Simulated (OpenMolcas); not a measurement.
# Ir⁶⁺ among point charges: CASSCF and CASPT2 levels and susceptibility, part 2 of 2

Aim: the splitting of the states of Ir⁶⁺ in the field of 6 point charges, its lowest levels with spin-orbit coupling and its magnetic susceptibility.

OpenMolcas 26.06; ANO-RCC-VDZP, DKH2, active space 3 electrons in 5 orbitals (5d), orbitals: per spin and parity. Surroundings: 6 point charges of -1.7 e arranged as a tetragonal octahedron (D4h), 1.98 Å from the ion, with the axial distance 2.039 Å.

### 5 State interaction with spin-orbit coupling

File a.inp:

```
&RASSI
NrOfJobIphs=2 10 40
1 2 3 4 5 6 7 8 9 10
1 2 3 4 5 6 7 8 9 10 11 12 13 14 15 16 17 18 19 20 21 22 23 24 25 26 27
28 29 30 31 32 33 34 35 36 37 38 39 40
IphNames
JOB001
JOB002
EJob
SpinOrbit
DIPRint=1.0
SOCoupling=1000.0
Subsets=2
Property=9
'ANGMOM' 1 'ANGMOM' 2 'ANGMOM' 3 'MLTPL  1' 1 'MLTPL  1' 2 'MLTPL  1' 3
'AMFI' 1 'AMFI' 2 'AMFI' 3
SOProperty=3
'ANGMOM' 1 'ANGMOM' 2 'ANGMOM' 3
```

Standard output:

```text
SPIN-FREE ENERGIES:
  (Shifted by EMIN (a.u.) =     -17818.7335848218)

 SF State       Relative EMIN(au)   Rel lowest level(eV)    D:o, cm**(-1)      L_eff

     1             0.0000000000        0.0000000000              0.0000         3.0
     2             0.0267867149        0.7289036456           5879.0044         3.0
     3             0.0267867149        0.7289036456           5879.0044         3.0
     4             0.0289237275        0.7870547212           6348.0244         3.0
     5             0.0462784465        1.2593006838          10156.9450         2.9
     6             0.0480725084        1.3081195934          10550.6961         3.0
     7             0.0480725084        1.3081195934          10550.6961         3.0
    11             0.0824185175        2.2427221130          18088.7737         4.0
    12             0.0830070333        2.2587364450          18217.9380         4.0
    13             0.0859779293        2.3395786436          18869.9743         4.1
    14             0.0859779293        2.3395786436          18869.9743         4.1
    15             0.0863216347        2.3489313428          18945.4090         4.1
     8             0.0992611106        2.7010324209          21785.2957         1.3
    16             0.1002734982        2.7285808903          22007.4891         4.0
     9             0.1034003298        2.8136663129          22693.7493         1.1
    10             0.1034003298        2.8136663129          22693.7493         1.1
    17             0.1043591522        2.8397571982          22904.1865         3.7
    18             0.1043591522        2.8397571982          22904.1865         3.7
    19             0.1044425303        2.8420260312          22922.4858         3.7
    20             0.1134591748        3.0873814291          24901.4106         4.4
    21             0.1134591748        3.0873814291          24901.4106         4.4
    22             0.1143379640        3.1112945001          25094.2825         4.5
    23             0.1169529466        3.1824518014          25668.2048         4.3
    24             0.1194450746        3.2502660590          26215.1637         4.0
    25             0.1194450746        3.2502660590          26215.1637         4.0
    26             0.1252676933        3.4087075873          27493.0808         3.9
    27             0.1280352598        3.4840169076          28100.4914         3.9
    28             0.1329313726        3.6172469240          29175.0640         2.8
    29             0.1363135278        3.7092800549          29917.3613         3.5
    30             0.1363135278        3.7092800549          29917.3613         3.5
    31             0.1428355800        3.8867541372          31348.7863         4.7
    32             0.1428355800        3.8867541372          31348.7863         4.7
    33             0.1458371951        3.9684322435          32007.5646         3.1
    34             0.1468692335        3.9965154413          32234.0709         4.8
    35             0.1520809537        4.1383335726          33377.9113         3.2
    36             0.1520809537        4.1383335726          33377.9113         3.2
    37             0.1649619016        4.4888420191          36204.9525         3.6
    38             0.1694066099        4.6097886935          37180.4532         3.6
    39             0.1888131730        5.1378681797          41439.7015         3.0
    40             0.1898291594        5.1655145760          41662.6848         3.0
Eigenvalues of complex Hamiltonian:
   -----------------------------------
  (Shifted by EMIN (a.u.) =     -17818.7335848218)

 SO State       Relative EMIN(au)   Rel lowest level(eV)    D:o, cm**(-1)     J-value

     1            -0.0497586557        0.0000000000              0.0000         1.1
     2            -0.0497586557        0.0000000000              0.0000         1.1
     3            -0.0481231909        0.0445032644            358.9430         1.6
     4            -0.0481231909        0.0445032644            358.9430         1.6
     5            -0.0117457508        1.0343838379           8342.8683         1.6
     6            -0.0117457508        1.0343838379           8342.8683         1.6
     7            -0.0107274034        1.0620944801           8566.3697         2.4
     8            -0.0107274034        1.0620944801           8566.3697         2.4
     9            -0.0020798465        1.2974064920          10464.2891         2.0
    10            -0.0020798465        1.2974064920          10464.2891         2.0
    11             0.0169867922        1.8162361633          14648.9326         3.0
    12             0.0169867922        1.8162361633          14648.9326         3.0
    13             0.0182983951        1.8519266947          14936.7961         2.4
    14             0.0182983951        1.8519266947          14936.7961         2.4
    15             0.0196954244        1.8899417998          15243.4086         2.9
    16             0.0196954244        1.8899417998          15243.4086         2.9
    17             0.0266577119        2.0793952933          16771.4541         2.8
    18             0.0266577119        2.0793952933          16771.4541         2.8
    19             0.0308483183        2.1934275021          17691.1859         3.3
    20             0.0308483183        2.1934275021          17691.1859         3.3
    21             0.0315551851        2.2126623281          17846.3252         2.6
    22             0.0315551851        2.2126623281          17846.3252         2.6
    23             0.0363520078        2.3431905232          18899.1061         3.0
    24             0.0363520078        2.3431905232          18899.1061         3.0
    25             0.0374701892        2.3736177904          19144.5186         3.4
    26             0.0374701892        2.3736177904          19144.5186         3.4
    27             0.0469309896        2.6310592843          21220.9243         3.0
    28             0.0469309896        2.6310592843          21220.9243         3.0
    29             0.0534985693        2.8097722304          22662.3414         2.5
    30             0.0534985693        2.8097722304          22662.3414         2.5
    31             0.0535452489        2.8110424467          22672.5864         3.0
    32             0.0535452489        2.8110424467          22672.5864         3.0
    33             0.0552827319        2.8583217701          23053.9198         1.6
    34             0.0552827319        2.8583217701          23053.9198         1.6
    35             0.0793867098        3.5142244225          28344.1315         2.8
    36             0.0793867098        3.5142244225          28344.1315         2.8
    37             0.0809264287        3.5561223079          28682.0607         3.5
    38             0.0809264287        3.5561223079          28682.0607         3.5
    39             0.0840265252        3.6404802304          29362.4533         2.8
    40             0.0840265252        3.6404802304          29362.4533         2.8
    41             0.0889101731        3.7733710612          30434.2901         3.7
Weights of the five most important spin-orbit-free states for each spin-orbit state.

 SO State  Total energy (au)           Spin-free states, spin, and weights
 -------------------------------------------------------------------------------------------------------
    1        -0.049759       1 1.5  0.3437    3 1.5  0.1471    2 1.5  0.1471    4 1.5  0.0752    7 1.5  0.0522
    2        -0.049759       1 1.5  0.3437    2 1.5  0.1471    3 1.5  0.1471    4 1.5  0.0752    7 1.5  0.0522
    3        -0.048123       1 1.5  0.3664    4 1.5  0.1489    3 1.5  0.0878    2 1.5  0.0878    5 1.5  0.0719
    4        -0.048123       1 1.5  0.3664    4 1.5  0.1489    2 1.5  0.0878    3 1.5  0.0878    5 1.5  0.0719
    5        -0.011746       1 1.5  0.2307    4 1.5  0.1654    2 1.5  0.1285    3 1.5  0.1285    7 1.5  0.1242
    6        -0.011746       1 1.5  0.2307    4 1.5  0.1654    2 1.5  0.1285    3 1.5  0.1285    7 1.5  0.1242
    7        -0.010727       1 1.5  0.2291    5 1.5  0.1843    3 1.5  0.1538    2 1.5  0.1538    6 1.5  0.0606
    8        -0.010727       1 1.5  0.2291    5 1.5  0.1843    3 1.5  0.1538    2 1.5  0.1538    6 1.5  0.0606
    9        -0.002080       4 1.5  0.2263    2 1.5  0.1841    3 1.5  0.1841    5 1.5  0.1211    7 1.5  0.1131
   10        -0.002080       4 1.5  0.2263    2 1.5  0.1841    3 1.5  0.1841    5 1.5  0.1211    7 1.5  0.1131
   11         0.016987       1 1.5  0.2590    5 1.5  0.1945    2 1.5  0.1359    3 1.5  0.1359    6 1.5  0.0424
   12         0.016987       1 1.5  0.2590    5 1.5  0.1945    2 1.5  0.1359    3 1.5  0.1359    6 1.5  0.0424
```

Time for these steps: 11 s (1 thread, shared host).

States without spin-orbit coupling:

```
state  degeneracy  E (cm-1)  free-ion L (%)
  4B1           1         0         F (100)
   4E           2      5879         F (100)
  4B2           1      6348         F (100)
  4A2           1     10157          F (92)
   4E           2     10551          F (97)
  2A1           1     18089          G (74)
  2B1           1     18218          G (73)
   2E           2     18870          G (62)
  2A2           1     18945          G (60)
  4A2           1     21785          P (92)
  2A1           1     22007         G (100)
   4E           2     22694          P (97)
   2E           2     22904          G (77)
  2B2           1     22922          G (68)
   2E           2     24901          H (66)
  2B2           1     25094          H (67)
  2A2           1     25668          H (63)
   2E           2     26215          H (53)
  2B1           1     27493          H (53)
  2A1           1     28100          H (53)
  2A2           1     29175          P (62)
   2E           2     29917          H (47)
   2E           2     31349          H (78)
  2B2           1     32008          D (67)
```

With spin-orbit coupling:

| E (cm-1) | Degeneracy | Label | 2S+1 | g |
| --- | --- | --- | --- | --- |
| 0.0 | 2 | E3/2 | 4 | 0.94 0.94 1.12 |
| 358.9 | 2 | E1/2 | 4 | 0.90 1.08 1.08 |
| 8343 | 2 | E3/2 | 4 | 2.22 2.22 3.55 |
| 8566 | 2 | E1/2 | 4 | 1.51 3.25 3.25 |
| 10464 | 2 | E3/2 | 4 | 0.40 0.80 0.80 |
| 14649 | 2 | E3/2 | 4 | 0.86 3.58 3.58 |
| 14937 | 2 | E1/2 | 4 | 1.84 1.84 4.79 |
| 15243 | 2 | E1/2 | 4 | 2.54 2.82 2.82 |
| 16771 | 2 | E3/2 | 4 | 1.25 2.41 2.41 |
| 17691 | 2 | E3/2 | 4 | 1.63 2.38 2.38 |
| 17846 | 2 | E1/2 | 2 | 2.51 2.51 3.52 |
| 18899 | 2 | E1/2 | 4 | 1.43 3.19 3.19 |
| 19145 | 2 | E3/2 | 2 | 1.35 1.35 3.93 |
| 21221 | 2 | E1/2 | 4 | 3.78 3.78 4.62 |
| 22662 | 2 | E1/2 | 2 | 0.69 0.69 0.78 |
| 22673 | 2 | E3/2 | 2 | 1.70 1.70 2.94 |
| 23054 | 2 | E1/2 | 2 | 0.13 0.13 4.13 |
| 28344 | 2 | E1/2 | 2 | 0.70 0.70 3.84 |
| 28682 | 2 | E3/2 | 2 | 0.31 3.21 3.21 |
| 29362 | 2 | E1/2 | 2 | 1.21 1.48 1.48 |
| 30434 | 2 | E3/2 | 2 | 1.75 3.12 3.12 |
| 30665 | 2 | E1/2 | 2 | 0.92 0.92 3.99 |
| 31534 | 2 | E3/2 | 2 | 0.79 0.79 3.42 |
| 32147 | 2 | E3/2 | 2 | 0.45 0.45 1.35 |

The table of states holds 24 of 37 computed; the rest, higher up, is left out. Principal g values are given for doublets only; a zero marks a field direction without first-order Zeeman splitting.

Powder χT (cm³ K/mol): 0.09 at 2 K, 0.09 at 5 K, 0.09 at 10 K, 0.10 at 20 K, 0.10 at 50 K, 0.10 at 100 K, 0.11 at 150 K, 0.11 at 200 K, 0.11 at 250 K, 0.12 at 300 K.

### 6 CASPT2: IPEA 0.25, imaginary shift 0.1 (closed shells correlated: 5s 5p)

File a.inp:

```
>>> COPY JOB001 $Project.JobIph
&CASPT2
Multistate=10 1 2 3 4 5 6 7 8 9 10
NoMult
Frozen=14 16
IPEA=0.25
Imaginary=0.1
MaxIter=60
WThr=0.0 0.3 0.05
PrWF=0.5
NoMix
>>> COPY JOB002 $Project.JobIph
&CASPT2
Multistate=40 1 2 3 4 5 6 7 8 9 10 11 12 13 14 15 16 17 18 19 20 21 22
23 24 25 26 27 28 29 30 31 32 33 34 35 36 37 38 39 40
NoMult
Frozen=14 16
IPEA=0.25
Imaginary=0.1
MaxIter=60
WThr=0.0 0.3 0.05
PrWF=0.5
NoMix
```

Command:

```console
$ OMP_NUM_THREADS=1 MOLCAS_MEM=1689 MOLCAS_PROJECT=a pymolcas a.inp > a.log
```

Standard output:

```text
Orbital specifications:
      -----------------------

      Symmetry species                           1   2
                                                ag  au
      Frozen orbitals                           14  16
      Inactive orbitals                          1   3
      Active orbitals                            5   0
      Secondary orbitals                         7  13
      Deleted orbitals                           0   0
      Number of basis functions                 27  32
Type of calculation                        SS-CASPT2
      Fock operator                              state-specific
      IPEA shift                                 0.25
      Real shift                                 0.00
      Imaginary shift                            0.10
      The input orbitals will be transformed to quasi-canonical
Reference energy:      -17818.7335848218
      E2 (Non-variational):      -0.1370358686
      Shift correction:          -0.0000483686
      E2 (Variational):          -0.1370842372
      Total energy:          -17818.8706690590
      Residual norm:              0.0000001884
      Reference weight:           0.97554
      Contributions to the CASPT2 correlation energy
      Active & Virtual Only:         -0.0088464984
      One Inactive Excited:          -0.0635267950
      Two Inactive Excited:          -0.0646625752
Reference energy:      -17818.7067981069
      E2 (Non-variational):      -0.1375979483
      Shift correction:          -0.0000494315
      E2 (Variational):          -0.1376473798
      Total energy:          -17818.8444454867
      Residual norm:              0.0000002166
      Reference weight:           0.97525
      Contributions to the CASPT2 correlation energy
      Active & Virtual Only:         -0.0090163824
      One Inactive Excited:          -0.0638114098
      Two Inactive Excited:          -0.0647701561
::    CASPT2 Root  1     Total energy: -17818.87066906
::    CASPT2 Root  2     Total energy: -17818.84444549
::    CASPT2 Root  3     Total energy: -17818.84444548
::    CASPT2 Root  4     Total energy: -17818.84143207
::    CASPT2 Root  5     Total energy: -17818.82631003
::    CASPT2 Root  6     Total energy: -17818.82404029
::    CASPT2 Root  7     Total energy: -17818.82404029
::    CASPT2 Root  8     Total energy: -17818.77915822
::    CASPT2 Root  9     Total energy: -17818.77532759
::    CASPT2 Root 10     Total energy: -17818.77532759
Orbital specifications:
      -----------------------

      Symmetry species                           1   2
                                                ag  au
      Frozen orbitals                           14  16
      Inactive orbitals                          1   3
      Active orbitals                            5   0
      Secondary orbitals                         7  13
      Deleted orbitals                           0   0
      Number of basis functions                 27  32
Type of calculation                        SS-CASPT2
      Fock operator                              state-specific
      IPEA shift                                 0.25
      Real shift                                 0.00
      Imaginary shift                            0.10
      The input orbitals will be transformed to quasi-canonical
Reference energy:      -17818.6511663044
      E2 (Non-variational):      -0.1433368864
      Shift correction:          -0.0000588862
      E2 (Variational):          -0.1433957726
      Total energy:          -17818.7945620770
      Residual norm:              0.0000001395
      Reference weight:           0.97351
      Contributions to the CASPT2 correlation energy
      Active & Virtual Only:         -0.0114906426
      One Inactive Excited:          -0.0659039089
      Two Inactive Excited:          -0.0659423349
Reference energy:      -17818.6505777885
      E2 (Non-variational):      -0.1429584474
      Shift correction:          -0.0000582179
      E2 (Variational):          -0.1430166653
      Total energy:          -17818.7935944538
      Residual norm:              0.0000001363
      Reference weight:           0.97366
      Contributions to the CASPT2 correlation energy
      Active & Virtual Only:         -0.0114502406
      One Inactive Excited:          -0.0656142953
      Two Inactive Excited:          -0.0658939116
::    CASPT2 Root  1     Total energy: -17818.79456208
::    CASPT2 Root  2     Total energy: -17818.79359445
::    CASPT2 Root  3     Total energy: -17818.79064375
::    CASPT2 Root  4     Total energy: -17818.79064375
::    CASPT2 Root  5     Total energy: -17818.79031855
::    CASPT2 Root  6     Total energy: -17818.77737614
::    CASPT2 Root  7     Total energy: -17818.77403890
::    CASPT2 Root  8     Total energy: -17818.77403890
::    CASPT2 Root  9     Total energy: -17818.77451659
::    CASPT2 Root 10     Total energy: -17818.76310332
::    CASPT2 Root 11     Total energy: -17818.76310333
::    CASPT2 Root 12     Total energy: -17818.76190880
::    CASPT2 Root 13     Total energy: -17818.75931299
::    CASPT2 Root 14     Total energy: -17818.75813589
::    CASPT2 Root 15     Total energy: -17818.75813589
::    CASPT2 Root 16     Total energy: -17818.75378022
::    CASPT2 Root 17     Total energy: -17818.75102002
::    CASPT2 Root 18     Total energy: -17818.74795419
::    CASPT2 Root 19     Total energy: -17818.74283696
::    CASPT2 Root 20     Total energy: -17818.74283695
::    CASPT2 Root 21     Total energy: -17818.73175114
::    CASPT2 Root 22     Total energy: -17818.73175114
::    CASPT2 Root 23     Total energy: -17818.73303707
::    CASPT2 Root 24     Total energy: -17818.72720017
::    CASPT2 Root 25     Total energy: -17818.72709564
::    CASPT2 Root 26     Total energy: -17818.72709564
::    CASPT2 Root 27     Total energy: -17818.71099905
::    CASPT2 Root 28     Total energy: -17818.70701805
::    CASPT2 Root 29     Total energy: -17818.69621122
::    CASPT2 Root 30     Total energy: -17818.69533963
```

This run: 4 s of run time, 1 thread, shared host.

SS-CASPT2: lowest energy less the reference's lowest, -0.1371 hartree; reference weights 0.970 to 0.976.

Spin-free states, with their symmetry labels:

| state | degeneracy | E (cm-1) | free-ion L (%) |
| --- | --- | --- | --- |
| 4B1 | 1 | 0 | F (100) |
| 4E | 2 | 5755 | F (100) |
| 4B2 | 1 | 6417 | F (100) |
| 4A2 | 1 | 9736 | F (92) |
| 4E | 2 | 10234 | F (97) |
| 2A1 | 1 | 16704 | G (74) |
| 2B1 | 1 | 16916 | G (73) |
| 2E | 2 | 17564 | G (62) |
| 2A2 | 1 | 17635 | G (60) |
| 4A2 | 1 | 20084 | P (92) |
| 2A1 | 1 | 20475 | G (100) |
| 4E | 2 | 20925 | P (97) |
| 2B2 | 1 | 21103 | G (68) |
| 2E | 2 | 21208 | G (77) |
| 2E | 2 | 23608 | H (66) |
| 2B2 | 1 | 23870 | H (67) |
| 2A2 | 1 | 24440 | H (63) |
| 2E | 2 | 24698 | H (53) |
| 2B1 | 1 | 25654 | H (53) |
| 2A1 | 1 | 26260 | H (53) |
| 2A2 | 1 | 26933 | P (62) |
| 2E | 2 | 28056 | H (47) |
| 2B2 | 1 | 30207 | D (67) |
| 2E | 2 | 30489 | H (78) |

With spin-orbit coupling:

```csv
E (cm-1),Degeneracy,Label,2S+1,g
0,2,E3/2,4,0.89 0.89 1.18
370,2,E1/2,4,0.79 1.12 1.12
8460,2,E3/2,4,2.20 2.20 3.50
8610,2,E1/2,4,1.40 3.25 3.25
10580,2,E3/2,4,0.47 0.94 0.94
14620,2,E3/2,4,1.07 3.36 3.36
14950,2,E1/2,4,2.30 2.30 3.80
15240,2,E1/2,4,2.41 2.41 3.11
16560,2,E3/2,4,0.56 1.45 1.45
17120,2,E3/2,4,0.83 1.14 1.14
17240,2,E1/2,2,2.55 2.55 2.75
18360,2,E1/2,2,0.05 2.99 2.99
18630,2,E3/2,2,0.49 0.49 3.80
20660,2,E1/2,4,3.68 3.68 4.03
21620,2,E1/2,2,0.54 1.63 1.63
21720,2,E3/2,2,2.16 2.16 2.66
21950,2,E1/2,2,0.73 0.73 5.30
27760,2,E1/2,2,0.63 0.63 3.38
28120,2,E3/2,2,0.26 3.03 3.03
28490,2,E1/2,2,1.36 1.36 1.52
29810,2,E3/2,2,2.15 2.15 2.44
30000,2,E1/2,4,0.76 0.76 3.67
30440,2,E3/2,2,1.56 1.56 3.31
31220,2,E1/2,2,0.01 0.01 2.62
```

Powder χT (cm³ K/mol): 0.09 at 2 K, 0.09 at 5 K, 0.09 at 10 K, 0.10 at 20 K, 0.10 at 50 K, 0.10 at 100 K, 0.11 at 150 K, 0.11 at 200 K, 0.11 at 250 K, 0.12 at 300 K.

### 7 The methods side by side

A. CASSCF
B. SS-CASPT2, IPEA 0.25, imaginary shift 0.1 (closed shells correlated: 5s 5p)

| method | ground state | first state of that spin (cm-1) | first gap with spin-orbit (cm-1) | χT at 300 K |
| --- | --- | --- | --- | --- |
| A | 4B1 | 4E 5879 | 358.9 | 0.12 |
| B | 4B1 | 4E 5755 | 367.7 | 0.12 |

### 8 Summary of results

This closing draws on all 2 parts.

| quantity | value |
| --- | --- |
| method | SS-CASPT2, IPEA 0.25, imaginary shift 0.1 (closed shells correlated: 5s 5p) |
| spin-free ground state | 4B1, 1-fold in its orbital part |
| first state of the same spin within the active space | 4E at 5760 cm⁻¹ |
| lowest level | 2-fold E3/2, g = 0.89, 0.89, 1.18 |
| next level | 367.7 cm⁻¹ |
| χT at 300 K | 0.12 cm³ K/mol |
| effective moment at 300 K | 0.98 μB |

Cost by method:

```
                                              method  time of its own steps  time with the reference
                                           A. CASSCF                   11 s                     11 s
B. SS-CASPT2, IPEA 0.25, imaginary shift 0.1, +5s 5p                    4 s                     15 s
```

Times are of one thread on a shared host.

What this shows: The spin-free ground state (4B1) comes to 100 % from free-ion F terms and keeps the highest spin of the shell. χT at 300 K is 0.12, against 1.88 cm³ K/mol for the spin alone, so spin-orbit coupling lowers it. The field of point charges can differ much from that of real complexes. This is an electrostatic model: the charges have no orbitals.

Of two timed runs behind this, the shorter took 4 s of wall time and the longer 11 s, on one thread (processor not recorded).
